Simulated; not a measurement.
# LuSb: restoring forces, part 2 of 2

LuSb is deformed so: atom 1 (Lu) moved by (0.069, 0.069, 0.069) Å. What stress and forces result, by LAPW, PAW and all-electron datasets made for the crystal?

DFT PBEsol; a Materials Project cell. «Crystal datasets» are all-electron PAW datasets made for this crystal. Earlier steps stand in the parts before.

## (5) Datasets made for this crystal

Contents of input.yaml:

```yaml
crystal:
  lattice:
    - [0.0, 3.0393308489, 3.0393308489]
    - [3.0393308489, 0.0, 3.0393308489]
    - [3.0393308489, 3.0393308489, 0.0]
  atoms:
    - { symbol: Lu, position: [0.0113975746, 0.0113975746, 0.0113975746] }
    - { symbol: Sb, position: [0.5, 0.5, 0.5] }
kpoints:
  mp_grid: { grid: [12, 12, 12] }
scf:
  occupations: { method: fermi_dirac, width: 0.03 }
hamiltonian:
  xc: pbesol
  pseudopotentials: { kind: all_electron, datasets: crystal }
output:
  forces: true
  stress: true
  eigenvalues: true
  efg: { contact_densities: true }
```

On the command line:

```
> dft run input.yaml --threads 1 --pin off --max-ram 2048MiB --backend cpu --events-out ev --progress --plain --runs-dir out
```

Log:

```text
hamiltonian.pseudopotentials.datasets: crystal makes datasets for this crystal and solves the spheres of its atoms anew in each pass: cutoff 340.0 eV, the density's 1360.0 eV; for an error of 0.50 meV an atom under PBE, 1.0 meV for the cell; an energy difference from a run of another recipe may be off by several times the error for the cell, under r2SCAN by more, where some 0.1 meV an atom stays at smaller errors; Sb in spheres of 1.376 Å, 15 of its electrons in bands; Lu in spheres of 1.376 Å, 25 of its electrons in bands
Sb, Lu: output.efg is read without spin–orbit coupling, which moves field gradients at and beside such atoms by some per cent and up to a factor of two; PAW files take it under magnetization.noncollinear and magnetization.spin_orbit
Engine: dft
Pseudopotentials: kind: all_electron
Pseudopotential: Lu, paw, valence charge 25, recommended cutoff 340 eV (normal), Koelling and Harmon's equation, gaussian nucleus
Pseudopotential: Sb, paw, valence charge 15, recommended cutoff 340 eV (normal), Koelling and Harmon's equation, gaussian nucleus
Functional definition: PBEsol
  exchange = pbesol_x
  correlation = pbesol_c
Crystal: 2 atoms, lattice volume = 56.152 Å³
Basis set: ecut = 340 eV, 821 PW (Γ), exchange–correlation on 54×54×54 points (8 copies of the dense FFT grid, shifted against one another)
Bands: 24, of which v1, the nominal top of the filled ones, is band 20 counted from 1 (19 counted from 0)
Symmetry: 6 space group operations
Space group: R3m (ITA 160), of the structure as read, at distance tolerance 3.8e-5 Å
k-points: 189 of 1728 (time reversal used)
Non-local potential: Lu, projectors of the file, l = 0: 2, l = 1: 2, l = 2: 1, l = 3: 2
Non-local potential: Sb, projectors of the file, l = 0: 1, l = 1: 1, l = 2: 2
PAW form: soft (Blöchl's): semilocal exchange-correlation on the pseudo side does not see the compensation charge
PAW one-centre angular grid: Lu, 590 points (default); XC on its mesh's 1827 points in the sphere
PAW one-centre angular grid: Sb, 590 points (default); XC on its mesh's 1863 points in the sphere
Initial density: superposition of atomic densities (neutral atoms: chi_scale 0, normalization atom)
Initial wavefunctions: pseudopotential atomic-orbital guess
Functional: x = pbesol(κ = 0.804, μ = 0.12345679012345678), c = pbesol(β = 0.046)
iter 1 solved again at ethr=2.42e-3 eV; its pass at ethr=1.00e-1 eV (dr2=9.68e-1 eV) is discarded
SCF iter   1: F=—  HF=-572416.197490 eV  |F-HF|=—  |Δ(HF+E_count)|=         —  Δρ=3.09e-2  dr2=8.92e-1  ethr=2.42e-3  ⟨swp⟩=3.9  Hψ=21852  notcnv=0
preconditioner: auto → Kerker (q_TF=auto, 2.578 Å⁻¹)  [metal: Δε(μ)=0.019 eV  Ē_g=17.196 eV  σ=0.030 eV  W_gap=0.15  n_scr=14 (ndim 8)  ℏωp=30.5 eV  f_vac=0.000  D(μ)=0.41/eV (n_scr^D=0)]
SCF iter   2: F=—  HF=-572416.038218 eV  |F-HF|=—  |Δ(HF+E_count)|=   1.59e-1  Δρ=1.93e-2  dr2=3.51e-1  ethr=2.23e-3  ⟨swp⟩=3.3  Hψ=9631  notcnv=0  defer=4
iter 3 solved again at ethr=8.30e-5 eV; its pass at ethr=8.78e-4 eV (dr2=3.32e-2 eV) is discarded
SCF iter   3: F=—  HF=-572415.962547 eV  |F-HF|=—  |Δ(HF+E_count)|=   7.57e-2  Δρ=5.67e-3  dr2=2.97e-2  ethr=8.30e-5  ⟨swp⟩=3.6  Hψ=21546  notcnv=0  defer=65
eigensolver tolerance schedule: the retry pair's looser diagonalisation over-reported the residual by 0.12 of it (diagonalisation noise at 0.13 of the residual, at the tolerance the schedule requests for it); recorded, not acted on — ethr = c·dr2/N_el stays at c = 1.0e-1
SCF iter   4: F=—  HF=-572415.950593 eV  |F-HF|=—  |Δ(HF+E_count)|=   1.20e-2  Δρ=3.92e-3  dr2=6.88e-3  ethr=7.42e-5  ⟨swp⟩=3.4  Hψ=12471  notcnv=0  defer=9
SCF iter   5: F=—  HF=-572415.952793 eV  |F-HF|=—  |Δ(HF+E_count)|=   2.20e-3  Δρ=1.42e-3  dr2=7.79e-4  ethr=1.72e-5  ⟨swp⟩=3.4  Hψ=10253  notcnv=0  defer=10
SCF iter   6: F=—  HF=-572415.954829 eV  |F-HF|=—  |Δ(HF+E_count)|=   2.04e-3  Δρ=4.82e-4  dr2=9.34e-5  ethr=1.95e-6  ⟨swp⟩=3.3  Hψ=10566  notcnv=0  defer=9
SCF iter   7: F=—  HF=-572415.954853 eV  |F-HF|=—  |Δ(HF+E_count)|=   2.44e-5  Δρ=1.51e-4  dr2=1.38e-5  ethr=2.33e-7  ⟨swp⟩=3.1  Hψ=10517  notcnv=0  defer=12
SCF iter   8: F=—  HF=-572415.954841 eV  |F-HF|=—  |Δ(HF+E_count)|=   1.20e-5  Δρ=4.94e-5  dr2=1.22e-6  ethr=3.44e-8  ⟨swp⟩=3.2  Hψ=10541  notcnv=0  defer=7
SCF iter   9: F=—  HF=-572415.954857 eV  |F-HF|=—  |Δ(HF+E_count)|=   1.55e-5  Δρ=1.56e-5  dr2=1.10e-7  ethr=3.06e-9  ⟨swp⟩=3.4  Hψ=9836  notcnv=0  defer=7
SCF iter  10: F=-572415.954857 eV  HF=-572415.954857 eV  |F-HF|=5.82e-10  |Δ(HF+E_count)|=   2.98e-8  Δρ=3.61e-6  dr2=9.90e-9  ethr=2.76e-10  ⟨swp⟩=3.7  Hψ=11367  notcnv=0  defer=4
SCF 1 converged in 10 iterations: F = -572415.954857 eV  dr2 = 9.90e-9
  Residual-converged pass: ⟨swp⟩=4.2  Hψ=9776  notcnv=0  max |occ|·‖R‖ = 5.2e-6 eV (tolerance 5.3e-6 eV)  dr2=1.14e-8  dr2_onsite=2.97e-9  max |Δocc| = 1.7e-9
SCF converged after 10 iterations
Free energy (F): -572415.954857 eV
Harris-Foulkes:  -572415.954857 eV  (|F-HF|=5.82e-10)
Internal energy: -572415.954205 eV  (E = F + TS)
E sigma→0 (E₀):  -572415.954531 eV
Entropy (-TS):   -0.000652 eV (-0.326 meV/atom)
Past the cutoff: the bands carry plane waves up to 1.75 times it, of which those up to 1.5 times it add -0.000576 eV an atom, each by itself; the spheres take 0.000246 eV an atom off the energy for waves past 1.75 times it
By the cutoff:   a pressure is off by up to 0.006 GPa (1.2 times the spheres' own share and the shells' term, over an atom's volume, and 0.004 GPa: a bound that held against runs at twice the plane waves)
Past the cutoffs: a stress includes 0.0026 GPa for waves and charges beyond them, in addition to the slope of what the spheres take
In the spheres:  the bands' charges fall short by 8.3e-7 e at most (sound up to 1e-3)
Fermi energy:    14.314558 eV
--- Per-component energies (eV) ---
  The terms above E_closure are by the made datasets' own strengths, without shells solved beside the bands.
--- Forces (eV/Å), atoms counted from 1 ---
  atom   1  Lu    -0.32991995    -0.32991995    -0.32991995
  atom   2  Sb     0.32993704     0.32993704     0.32993704
  max |Σ_I F_I| component: 1.71e-5 eV/Å
--- Stress (GPa, compression-positive) ---
       -2.179413      -0.118799      -0.118799
       -0.118799      -2.179413      -0.118799
       -0.118799      -0.118799      -2.179413
  P = ⅓ Tr σ = -2.1794 GPa (-21.794 kbar)
--- PAW observables at the nuclei: V_zz in 10²¹ V/m², potentials from the cell's mean, atoms counted from 1 ---
  atom   1  Lu V_zz =    +0.663703   η = 0.0000   by run symmetry: allowed
            electrostatic potential = -13865.518487 V   contact ρ = 6952880.222563 e/Å³
  atom   2  Sb V_zz =    +0.484271   η = 0.0000   by run symmetry: allowed
            electrostatic potential = -8410.612519 V   contact ρ = 1347992.903095 e/Å³
--- Band table (eV; the first three rows and the last of 189) ---
  k-point 0: bands = ["-42.2480", "-13.7443", "-13.7443", "-13.7061", "-13.7045", "-13.7045", "-12.9028", "-12.8981", "-12.8981", "3.8926", "8.9591", "8.9591", "8.9599", "8.9720", "9.0004", "9.0004", "9.0011", "14.8866", "14.9711", "14.9711", "15.5764", "15.5764"]
  k-point 1: bands = ["-42.2479", "-13.7485", "-13.7485", "-13.7058", "-13.7046", "-13.7043", "-12.9061", "-12.8942", "-12.8936", "3.9734", "8.9584", "8.9612", "8.9620", "8.9728", "8.9992", "8.9997", "9.0006", "14.0732", "14.5242", "14.6166", "15.6754", "15.6883"]
  k-point 2: bands = ["-42.2477", "-13.7599", "-13.7598", "-13.7059", "-13.7044", "-13.7037", "-12.9160", "-12.8828", "-12.8816", "4.2085", "8.9567", "8.9671", "8.9680", "8.9751", "8.9959", "8.9966", "9.0007", "12.8580", "13.8517", "13.9026", "15.9036", "15.9248"]
  k-point 188: bands = ["-42.2468", "-13.8048", "-13.8048", "-13.7115", "-13.7005", "-13.7005", "-12.9554", "-12.8345", "-12.8345", "5.6007", "8.9822", "8.9822", "8.9826", "8.9967", "8.9967", "9.0021", "9.0185", "9.4308", "12.4655", "12.4655", "17.4194", "17.5417"]
```

It took 90 s on 1 thread, shared host.

Read from it: pressure -2.18 GPa; no gap; largest force 0.571 eV/Å; Vzz Lu1 0.66 (η = 0.00), Sb2 0.48 (η = 0.00) (10²¹ V/m²).

## (6) Stress and forces compared

Stress (GPa, compression positive):

```csv
method,xx,yy,zz,yz,xz,xy
LAPW,-2.18,-2.18,-2.18,-0.12,-0.12,-0.12
PAW,-2.19,-2.19,-2.19,-0.12,-0.12,-0.12
crystal datasets,-2.18,-2.18,-2.18,-0.12,-0.12,-0.12
```

Forces (eV/Å):

```
atom  LAPW x  LAPW y  LAPW z   PAW x   PAW y   PAW z  crystal datasets x  crystal datasets y  crystal datasets z
 Lu1  -0.330  -0.330  -0.330  -0.330  -0.330  -0.330              -0.330              -0.330              -0.330
 Sb2   0.330   0.330   0.330   0.330   0.330   0.330               0.330               0.330               0.330
```

```
          method  pressure (GPa)  largest force (eV/Å)  Vzz Lu1 (10²¹ V/m²)  Vzz Sb2 (10²¹ V/m²)  SCF cycles, all passes     time
            LAPW           -2.18                 0.571                    –                    –                      11  2.3 min
             PAW           -2.19                 0.572                 0.62                 0.48                       7     26 s
crystal datasets           -2.18                 0.571                 0.66                 0.48                      10     90 s
```

## (7) Summary of results

What follows sums up all 2 parts.

| quantity | value |
| --- | --- |
| pressure | LAPW -2.18, PAW -2.19, crystal datasets -2.18 GPa |
| largest shear or deviatoric stress (LAPW) | 0.12 GPa |
| force on Lu1 along the move | -0.571 eV/Å |

**Reading.** Lu1 feels a force against its move, a stiffness of 4.76 eV/Å² with all periodic images moving together. No run of the undeformed cell stands beside it, so the pressure holds what the given cell had before the change. PAW: stress within 0.02 GPa of LAPW, forces within 1 meV/Å. Crystal datasets: stress within 0.01 GPa of LAPW, forces within 1 meV/Å. Spin-orbit coupling is left out, though the cell holds Lu; in elements this heavy it can shift bands and gaps by tenths of an eV.
